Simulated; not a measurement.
# BIr under changes of volume

One of the cells (10.832 Å³/atom); the others are scaled copies at fixed shape and fractional positions:

```
Ir B
1.0
     3.04211    0.00000    0.00000
    -1.52105    2.63454    0.00000
     0.00000    0.00000    2.70297
Ir B
1 1
Direct
  0.66667 0.33333 0.00000
  0.00000 0.00000 0.50000
```

The cell comes from a database or a generator and needn't be the stable form of this composition.

- Program: an electronic-structure code
- Functional: PBEsol
- Potentials or basis: built-in PAW
- Cutoff: 420 eV (not typed: the program's choice for these potentials)
- k mesh: 10 × 10 × 10
- Occupations: fermi-dirac, width 0.05 eV
- Spin: no spin polarisation

```tsv
volume (Å³/atom)	energy over the lowest point (meV/atom)	pressure (GPa)
10.182	23.03	16.6
10.398	6.27	8.4
10.615	0.00	1.1
10.832	3.11	-5.5
11.048	14.61	-11.3
11.265	33.62	-16.6
11.481	?	?
```

Q: What does the run at 11.481 Å³/atom give?

A: Energy over the lowest point 59.34 meV/atom; pressure -21.3 GPa.

Worked out: A Birch-Murnaghan fit of order 3 (a polynomial in V^(-2/3)) to the other rows has its minimum at 10.65 Å³/atom with B0 = V·E''(V) = 335 GPa and B' = 4.6 at fixed shape and positions, which overstates the stiffness. It gives 59.21 meV/atom at 11.481 Å³/atom, against the run's 59.34, and -dE/dV = -21.3 GPa, against -21.3.

Energies are extrapolated to zero smearing.

Caveats: the PAW data sets come from PBE, with cores solved anew for the run's functional, which leaves a small shift of forces and pressure.

Run times: 7 timed runs behind this (PBEsol single point; inputs of 2 atoms) needed 2.1 to 3.2 s of wall time each (median 2.3 s), on one thread of Intel Xeon at 2.3 GHz. Launch command: `dft run input.yaml --threads 1 --pin off --max-ram 3584MiB --backend cpu --events-out ev --progress --plain --runs-dir out`. The hosts were shared with other jobs. The program was a development build.
